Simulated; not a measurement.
**Si3Sb2As2: one candidate of a structure search**

Where does this trial cell of Si3Sb2As2 go when cell and atoms are let free?

Program: an electronic-structure code. Level of theory: DFT PBE, scalar-relativistic, plane waves, PAW. These are calculated values, not measurements.

1 further run of the same task is left out (it didn't finish).

**1. The starting structure**

Symmetry: P6mm, No. 183, hexagonal system. The conventional cell has a = 6.101 Å, b = 6.101 Å, c = 18.000 Å, α = 90.00°, β = 90.00°, γ = 120.00°. Si (site symmetry 2mm) is surrounded by 2 As at 2.27 Å and 2 Sb at 2.42 Å. Around Sb (site symmetry 3m) lie 3 Si at 2.42 Å. As (site symmetry 3m) has 3 Si at 2.27 Å as nearest neighbours.

Coordinates:

```cif
data_structure
_symmetry_space_group_name_H-M 'P 1'
_symmetry_Int_Tables_number 1
_cell_length_a 6.1015
_cell_length_b 6.1015
_cell_length_c 18.0000
_cell_angle_alpha 90.000
_cell_angle_beta 90.000
_cell_angle_gamma 120.000
_cell_volume 580.32
loop_
_atom_site_label
_atom_site_type_symbol
_atom_site_fract_x
_atom_site_fract_y
_atom_site_fract_z
_atom_site_occupancy
Si1 Si 0.50000 0.50000 0.49333 1
Si2 Si 0.50000 0.00000 0.49333 1
Si3 Si 0.00000 0.50000 0.49333 1
Sb1 Sb 0.66667 0.33333 0.58588 1
Sb2 Sb 0.33333 0.66667 0.58588 1
As1 As 0.66667 0.33333 0.41412 1
As2 As 0.33333 0.66667 0.41412 1
```

Recipe of the guess: Janus sheet modelled on a layer of Ni3S4, with Si on the Ni sites and As on the S sites. The dimensions are guesses.

It is a sheet, periodic along a and b, with vacuum along c; volumes and pressures of the box carry no meaning, and space groups named for it are those of the box.

**2. A first look at the guess**

input.yaml reads:

```yaml
crystal:
  lattice:
    - [6.10145686, 0.0, 0.0]
    - [-3.05072791, 5.28401679, 0.0]
    - [0.0, 0.0, 18.0]
  atoms:
    - { symbol: Si, position: [0.5, 0.5, 0.49333333] }
    - { symbol: Si, position: [0.5, 0.0, 0.49333333] }
    - { symbol: Si, position: [0.0, 0.5, 0.49333333] }
    - { symbol: Sb, position: [0.66666667, 0.33333333, 0.58587563] }
    - { symbol: Sb, position: [0.33333333, 0.66666667, 0.58587563] }
    - { symbol: As, position: [0.66666667, 0.33333333, 0.41412437] }
    - { symbol: As, position: [0.33333333, 0.66666667, 0.41412437] }
  periodic: [true, true, false]
basis:
  ecutwfc: 420
kpoints:
  mp_grid: { grid: [3, 3, 1] }
hamiltonian:
  xc: pbe
scf:
  occupations: { method: gaussian, width: 0.1 }
  lower_state_search: "off"
output:
  forces: true
  stress: true
  eigenvalues: true
```

Run with:

```sh
$ dft run input.yaml --threads 1 --pin off --max-ram 2048MiB --backend cpu --events-out ev --progress --plain --runs-dir out
```

What it wrote, cut to the lines that bear on the results:

```text
[...]
SCF converged after 10 iterations
Free energy (F): -24580.151606 eV
[...]
E sigma→0 (E₀):  -24580.138086 eV
Entropy (-TS):   -0.027040 eV (-3.863 meV/atom)
Fermi energy:    -4.478836 eV
[...]
--- Forces (eV/Å), atoms counted from 1 ---
  atom   1  Si    -0.00000000     0.00000000    -0.93554277
  atom   2  Si    -0.00000000     0.00000000    -0.93554277
  atom   3  Si    -0.00000000     0.00000000    -0.93554277
  atom   4  Sb     0.00000000    -0.00000000     5.23197415
  atom   5  Sb     0.00000000     0.00000000     5.23197415
  atom   6  As    -0.00000000    -0.00000000    -3.82865788
  atom   7  As    -0.00000000     0.00000000    -3.82865788
[...]
--- 2D stress c σ (N/m, compression-positive) ---
        8.471209       0.000000       0.000000
        0.000000       8.471209       0.000000
        0.000000       0.000000       0.000000
  P = ½ c Tr σ = 8.4712 N/m
--- Band table (eV) ---
[...]
  ° read free of the cell's end (the report's vacuum.weakly_bound_levels)
```

Wall time 18 s (1 thread of Arm Neoverse V1, shared host); peak memory 0.87 GiB.

From the probe: largest force 5.23 eV/Å, gap on this mesh none (metal). A guess like this is first relaxed loosely on the coarse mesh.

**3. Coarse relaxation**

Edit input.yaml of step 2 so:

```diff
@@ -27 +27,6 @@
   eigenvalues: true
+relax:
+  adjacent_minimum: "off"
+  f_tol: 0.04
+  max_steps: 70
+  cell: { stress_2d_tol: 0.16 }
```

Run with:

```sh
$ dft run input.yaml --threads 1 --pin off --max-ram 2048MiB --backend cpu --events-out ev --progress --plain --runs-dir out
```

What it wrote:

```text
Warning: crystal.periodic: the lattice vector that does not repeat stood 0.000° off the slab's normal, 18.000 Å along it as the deck builds it. The run solves the slab on a vector along the normal, 29.983 Å long, with every atom where it was (on the deck's vector they left 14.91 Å outside them, and the widest stretch free of ions among them is 1.67 Å). A fractional position that the run reports is one of the run's cell, which starts as this one, and not of the deck's: it goes into a deck with that cell's vectors. The slab on that cell runs as it stands in a deck that lists each atom with its symbol and moment, types crystal.periodic and leaves out crystal.checkpoint, crystal.saddle_side, crystal.structure_sha256, crystal.space_group, crystal.setting, crystal.reduce_to_primitive, crystal.supercell, crystal.defects and each atom's wyckoff. Where those keys changed the vectors of the plane, lay the indices of each lattice_plane and lattice_line anew on these rows. Along the normal they count this vector already. An outside_sphere can name other atoms there (type this run's as sites). In the order of the run's atom list the slab is: crystal.lattice: [[6.10145686, 0.0, 0.0], [-3.05072791, 5.28401679, 0.0], [0.0, -0.0, 29.98304536]]; position: [0.5, 0.5, 0.29616737837600365]; position: [0.5, 0.0, 0.29616737837600365]; position: [-2.7755575615628914e-17, 0.5, 0.29616737837600365]; position: [0.66666667, 0.33333333, 0.35172415654845274]; position: [0.3333333299999999, 0.66666667, 0.35172415654845274]; position: [0.66666667, 0.33333333, 0.24861512799979302]; position: [0.3333333299999999, 0.66666667, 0.24861512799979302];
Warning: the atoms were moved onto the symmetric positions of the space group found under crystal.symmetry.tolerance 1.0e-5 (fractional; no operation is sought that the atoms, as they stand in a round, miss by more than twice it, and no atom is moved by as much as it), and the run uses the moved positions. Before a round's move an operation carried an atom to 6.10e-8 Å from where it should land, the largest such distance. Atom 3 (counting from 0) moved farthest, by 3.52e-8 Å; the longest move in fractions of the cell, of whichever atom, is 4.7e-4 of the tolerance, in 1 round. To run the atoms as typed, lower crystal.symmetry.tolerance until the operations that they miss are no longer found, or set crystal.symmetry.detect: false (a key that needs symmetry detection or time reversal refuses this as the deck is read). The cell that the run holds for the slab and the positions used, fractions of it, in the order of the run's atom list, to be typed as slab_cell_height_set says: crystal.lattice: [[6.1014569461090105, -3.0022213986559133e-7, 0.0], [-3.050728213054505, 5.284016865538494, 0.0], [0.0, 0.0, 29.98304536]]; position: [0.5, 0.5, 0.29616737837600365]; position: [0.5, 0.0, 0.29616737837600365]; position: [-2.7755575615628914e-17, 0.5, 0.29616737837600365]; position: [0.6666666666666666, 0.3333333333333333, 0.35172415654845274]; position: [0.3333333333333333, 0.6666666666666666, 0.35172415654845274]; position: [0.6666666666666666, 0.3333333333333333, 0.24861512799979302]; position: [0.3333333333333333, 0.6666666666666666, 0.24861512799979302]; The lattice was moved too: crystal.lattice misses the space group found at crystal.symmetry.tolerance 1.0e-5 in a digit that the deck types, which is why this is a warning: making the lattice exact moves one of its numbers by a whole unit of that number's last typed decimal, or more. The operation that it misses by the most changes a squared length by the fraction 1.97e-7. The run uses the lattice that is a stretch of the typed one, with no rotation, onto the one that keeps every operation to a double's rounding (on a very oblique basis the stretch itself rounds by more); the deck's lattice vector that moved farthest moved by 3.12e-7 Å. To run the lattice as typed, set crystal.symmetry.tolerance under 4.95e-8, the least fraction by which an operation that the lattice misses changes a squared length (the same key also sets how far an atom may lie from its image, so lowering it can lose operations that the atoms keep only within it), or set crystal.symmetry.detect: false, as for the atoms. crystal.lattice made exact, in Å and degrees: [[6.1014569461090105, -3.0022213986559133e-7, 0.0], [-3.050728213054505, 5.284016865538494, 0.0], [0.0, 0.0, 29.98304536]]. It is of the cell that the run set for the slab: pasted over the deck's crystal.lattice together with the atoms' positions on it (this notice's atoms.positions_frac where the atoms moved, else slab_cell_height_set's deck.positions_frac) it runs the same cell (given as lengths and angles, that cell in the form's own orientation, a rigid turn of the misfit's size from the one run here, for which a checkpoint.post_process_only pass over this run's state can be refused: where this run relaxes nothing, give such a pass this deck's own crystal.lattice, as typed; behind a relaxation, as crystal.lattice, the state's own cell, identity.cell in its checkpoint.json), and a matrix so pasted ends this notice, except on a very skew basis of the lattice, where the rounding of the pasted numbers themselves can read as a misfit: the cell is then moved again, and that move is told again. The lattice as run is in this notice's lattice.as_run_ang field (Run.prep()["deck_notices"] in Python, the deck_notice line of an events file, deck_notices of dft run --dry-run=json, or deck_notices in record.json in the deck's checkpoint.write directory).
Warning: RAYON_NUM_THREADS=1 ignored (pool sized by the plan → 1); use --threads N
crystal.periodic: the lattice vector that does not repeat stood 0.000° off the slab's normal, 18.000 Å along it as the deck builds it. The run solves the slab on a vector along the normal, 29.983 Å long, with every atom where it was (on the deck's vector they left 14.91 Å outside them, and the widest stretch free of ions among them is 1.67 Å). A fractional position that the run reports is one of the run's cell, which starts as this one, and not of the deck's: it goes into a deck with that cell's vectors. The slab on that cell runs as it stands in a deck that lists each atom with its symbol and moment, types crystal.periodic and leaves out crystal.checkpoint, crystal.saddle_side, crystal.structure_sha256, crystal.space_group, crystal.setting, crystal.reduce_to_primitive, crystal.supercell, crystal.defects and each atom's wyckoff. Where those keys changed the vectors of the plane, lay the indices of each lattice_plane and lattice_line anew on these rows. Along the normal they count this vector already. An outside_sphere can name other atoms there (type this run's as sites). In the order of the run's atom list the slab is: crystal.lattice: [[6.10145686, 0.0, 0.0], [-3.05072791, 5.28401679, 0.0], [0.0, -0.0, 29.98304536]]; position: [0.5, 0.5, 0.29616737837600365]; position: [0.5, 0.0, 0.29616737837600365]; position: [-2.7755575615628914e-17, 0.5, 0.29616737837600365]; position: [0.66666667, 0.33333333, 0.35172415654845274]; position: [0.3333333299999999, 0.66666667, 0.35172415654845274]; position: [0.66666667, 0.33333333, 0.24861512799979302]; position: [0.3333333299999999, 0.66666667, 0.24861512799979302];
Engine: dft, aarch64-unknown-linux-gnu
Pseudopotentials: kind: paw
Pseudopotential: Si, paw, valence charge 4, recommended cutoff 420 eV (normal), Si.paw
Pseudopotential: Sb, paw, valence charge 15, recommended cutoff 420 eV (normal), Sb.paw
Pseudopotential: As, paw, valence charge 15, recommended cutoff 420 eV (normal), As.paw
Functional definition: PBE
  parameter kappa = 0.804
  parameter beta = 0.06672455060314922
  exchange = pbe_x(kappa = kappa, mu = beta*pi^2/3)
  correlation = pbe_c(beta = beta)
Crystal: 7 atoms, lattice volume = 966.659 Å³
Basis set: ecut = 420 eV, 18827 PW (Γ), exchange–correlation on 90×90×432 points (8 copies of the dense FFT grid, shifted against one another)
Bands: 44, of which v1, the nominal top of the filled ones, is band 36 counted from 1 (35 counted from 0)
Symmetry: 12 space group operations
Space group: P6mm (ITA 183), of the structure as read, at distance tolerance 9.9e-5 Å
k-points: 3 of 9
Non-local potential: Si, projectors of the file, l = 0: 2, l = 1: 2, l = 2: 2
Non-local potential: Sb, projectors of the file, l = 0: 2, l = 1: 2, l = 2: 2, l = 3: 2
Non-local potential: As, projectors of the file, l = 0: 2, l = 1: 2, l = 2: 3, l = 3: 1
PAW form: soft (Blöchl's): semilocal exchange-correlation on the pseudo side does not see the compensation charge
PAW one-centre angular grid: Si, 110 points (default); XC on 64 Gauss nodes
PAW one-centre angular grid: Sb, 590 points (default); XC on 64 Gauss nodes
PAW one-centre angular grid: As, 590 points (default); XC on 64 Gauss nodes
Initial density: superposition of atomic densities (neutral atoms: chi_scale 0, normalization atom), corrected by the library's trained network
Initial wavefunctions: pseudopotential atomic-orbital guess
Functional: x = pbe(κ = 0.804, μ = 0.2195149727645171), c = pbe(β = 0.06672455060314922)
SCF iter   1: F=—  HF=-24580.236674 eV  |F-HF|=—  |Δ(HF+E_count)|=         —  Δρ=4.07e-3  dr2=5.13e-1  ethr=1.77e-3  ⟨swp⟩=15.3  Hψ=861  notcnv=0
preconditioner: auto → LDOS  [insulator: Δε(μ)=0.404 eV  Ē_g=7.835 eV  σ=0.100 eV  W_gap=0.85  n_scr=94 (ndim 8)  ℏωp=6.7 eV  f_vac=0.777  D(μ)=5.06/eV (n_scr^D=8)  ε∞_Penn≈1.7  β→1.0]
SCF iter   2: F=—  HF=-24580.178255 eV  |F-HF|=—  |Δ(HF+E_count)|=   5.84e-2  Δρ=2.63e-3  dr2=1.08e-1  ethr=7.12e-4  ⟨swp⟩=3.7  Hψ=254  notcnv=0  defer=6
SCF iter   3: F=—  HF=-24580.156291 eV  |F-HF|=—  |Δ(HF+E_count)|=   2.20e-2  Δρ=8.36e-4  dr2=4.79e-2  ethr=1.50e-4  ⟨swp⟩=2.7  Hψ=221  notcnv=0  defer=6
SCF iter   4: F=—  HF=-24580.153161 eV  |F-HF|=—  |Δ(HF+E_count)|=   3.13e-3  Δρ=4.45e-4  dr2=1.32e-2  ethr=6.65e-5  ⟨swp⟩=2.0  Hψ=134  notcnv=0  defer=6
SCF iter   5: F=—  HF=-24580.151927 eV  |F-HF|=—  |Δ(HF+E_count)|=   1.23e-3  Δρ=2.12e-4  dr2=4.16e-3  ethr=1.83e-5  ⟨swp⟩=2.3  Hψ=174  notcnv=0  defer=6
SCF iter   6: F=—  HF=-24580.151564 eV  |F-HF|=—  |Δ(HF+E_count)|=   3.63e-4  Δρ=1.21e-4  dr2=4.61e-4  ethr=5.78e-6  ⟨swp⟩=2.0  Hψ=173  notcnv=0  defer=6
SCF iter   7: F=—  HF=-24580.151542 eV  |F-HF|=—  |Δ(HF+E_count)|=   2.16e-5  Δρ=3.83e-5  dr2=9.73e-5  ethr=6.40e-7  ⟨swp⟩=3.0  Hψ=235  notcnv=0  defer=6
SCF iter   8: F=—  HF=-24580.151600 eV  |F-HF|=—  |Δ(HF+E_count)|=   5.81e-5  Δρ=1.39e-5  dr2=4.05e-6  ethr=1.35e-7  ⟨swp⟩=3.3  Hψ=269  notcnv=0  defer=6
SCF iter   9: F=—  HF=-24580.151606 eV  |F-HF|=—  |Δ(HF+E_count)|=   5.28e-6  Δρ=4.73e-6  dr2=4.42e-7  ethr=5.62e-9  ⟨swp⟩=3.7  Hψ=260  notcnv=0  defer=6
SCF iter  10: F=-24580.151606 eV  HF=-24580.151606 eV  |F-HF|=2.19e-8  |Δ(HF+E_count)|=   1.88e-7  Δρ=1.26e-6  dr2=3.65e-8  ethr=1.39e-10  ⟨swp⟩=20.7  Hψ=788  notcnv=0
SCF 1 converged in 10 iterations: F = -24580.151606 eV  dr2 = 3.65e-8
relax step   1: F+E_penalty+E_count = -24580.15160592 eV  Δ(F+E_penalty+E_count) = +0.000e0 eV  max|allowed force component| = 5.232e0 eV/Å  Δτ_max = 0.0000 Å  P = +8.471 N/m  Ω = 966.659 Å³  fix = [c, alpha, beta]  reactions: c +0.000 N/m  (10 SCF iters, dr2 threshold 1.00e-7 eV, accepted)
[... 19 lines left out ...]
relax step   2: F+E_penalty+E_count = -24582.52778148 eV  Δ(F+E_penalty+E_count) = -2.376e0 eV  max|allowed force component| = 2.371e0 eV/Å  Δτ_max = 0.1907 Å  P = +2.658 N/m  Ω = 980.206 Å³  energy of the carried Pulay correction = -4.177e-4 eV  fix = [c, alpha, beta]  reactions: c +0.000 N/m  (10 SCF iters, dr2 threshold 7.00e-7 eV, accepted)
[... 15 lines left out ...]
relax step   3: F+E_penalty+E_count = -24583.38325462 eV  Δ(F+E_penalty+E_count) = -8.555e-1 eV  max|allowed force component| = 1.316e0 eV/Å  Δτ_max = 0.1980 Å  P = -1.470 N/m  Ω = 943.388 Å³  energy of the carried Pulay correction = +7.314e-4 eV  fix = [c, alpha, beta]  reactions: c -0.000 N/m  (9 SCF iters, dr2 threshold 7.00e-7 eV, accepted)
[... 19 lines left out ...]
relax step   4: F+E_penalty+E_count = -24583.96913722 eV  Δ(F+E_penalty+E_count) = -5.859e-1 eV  max|allowed force component| = 4.090e-1 eV/Å  Δτ_max = 0.1936 Å  P = -2.639 N/m  Ω = 890.115 Å³  energy of the carried Pulay correction = +2.475e-3 eV  fix = [c, alpha, beta]  reactions: c -0.000 N/m  (11 SCF iters, dr2 threshold 7.00e-7 eV, accepted)
[... 13 lines left out ...]
relax step   5: F+E_penalty+E_count = -24584.30918926 eV  Δ(F+E_penalty+E_count) = -3.401e-1 eV  max|allowed force component| = 1.558e-1 eV/Å  Δτ_max = 0.1210 Å  P = -3.372 N/m  Ω = 832.500 Å³  energy of the carried Pulay correction = +4.477e-3 eV  fix = [c, alpha, beta]  reactions: c -0.000 N/m  (8 SCF iters, dr2 threshold 7.00e-7 eV, accepted)
Step failed. What follows is not a result of the run: it is the report of the last solve that finished, which converged after 8 SCF iterations.
Free energy (F): -24584.309189 eV
Harris-Foulkes:  -24584.309189 eV  (|F-HF|=1.69e-7)
Internal energy: -24584.280304 eV  (E = F + TS)
E sigma→0 (E₀):  -24584.294747 eV
Entropy (-TS):   -0.028885 eV (-4.126 meV/atom)
Fermi energy:    -4.064162 eV
--- Per-component energies (eV) ---
  E_band       = -1765.391554
  E_kinetic    = 727.656723
  E_local      = -95455.326369  (includes V_loc(G=0)·N_el)
  E_nonlocal   = -541.886195
  E_hartree    = 47256.211655
  E_xc         = -595.238594
  E_vxc        = -482.966001  (∫ρ·V_xc dr)
  E_paw        = -14354.159085  (= ΣΔE_a)
  E_vpaw       = -525.258525  (= ΣTr[D̂ρ^β])
  E_aug_tail   = 0.000018  (compensation charges beyond the density's cutoff)
  E_ewald      = 38378.461544
  E_smearing   = -0.028885  (= −TS)
  E_closure    = 0.000000  (closes the sum)
  Σ components = -24584.309189   (vs F -24584.309189, Δ=0.00e0)
--- Forces (eV/Å), atoms counted from 1 ---
  atom   1  Si     0.00000000     0.00000000    -0.10826953
  atom   2  Si     0.00000000    -0.00000000    -0.10826953
  atom   3  Si    -0.00000000     0.00000000    -0.10826953
  atom   4  Sb     0.00000000     0.00000000     0.15583674
  atom   5  Sb    -0.00000000    -0.00000000     0.15583674
  atom   6  As    -0.00000000     0.00000000     0.00655046
  atom   7  As     0.00000000    -0.00000000     0.00655046
  max |Σ_I F_I| component: 3.42e-5 eV/Å
--- 2D stress c σ (N/m, compression-positive) ---
       -3.389226       0.000000       0.000000
        0.000000      -3.389226      -0.000000
        0.000000      -0.000000      -0.000000
  P = ½ c Tr σ = -3.3892 N/m
--- Band table (eV) ---
  k-point 0: bands = ["-40.0042", "-40.0042", "-39.9995", "-39.9995", "-39.9976", "-39.9976", "-39.9973", "-39.9942", "-39.9942", "-39.9922", "-33.3110", "-33.3014", "-33.3014", "-33.2929", "-33.2929", "-33.2791", "-33.2791", "-33.2729", "-33.2609", "-33.2609", "-17.1109", "-15.0642", "-14.3396", "-11.8686", "-11.8367", "-10.5590", "-10.5590", "-8.4037", "-7.6738", "-7.6738", "-7.6290", "-6.9706", "-6.9706", "-4.7918", "-4.7918", "-4.5843", "-3.9891", "-3.9891", "-3.8627", "-2.1741", "-2.1741", "-1.5839", "-0.6960", "-0.6473"]
[... 2 lines left out ...]
  the weakly bound empty levels are not read free of the cell's end (walk_step)
End of that report.
Error: this geometry's ions and any external_charges that add to its thickness leave 10.31 Å inside the cut of a slab, less than keeps its energies, forces and levels apart from the length of the vector that does not repeat. The run stands on 30.0 Å: of a walk, start a new run from the last geometry that it wrote, on the cell written with it and without its state (checkpoint.read): that run sets the vector longer where half of it is under 11.4 Å longer than that thickness; else type it 33.3 Å high, and each fraction along it times the written length over the new; of a band, list its images (neb.initial_path)
```

It took 1.7 min on 1 thread of Arm Neoverse V1, shared host; peak memory 0.91 GiB.

The run ended with an error.

(Continued in part 2 of 2.)
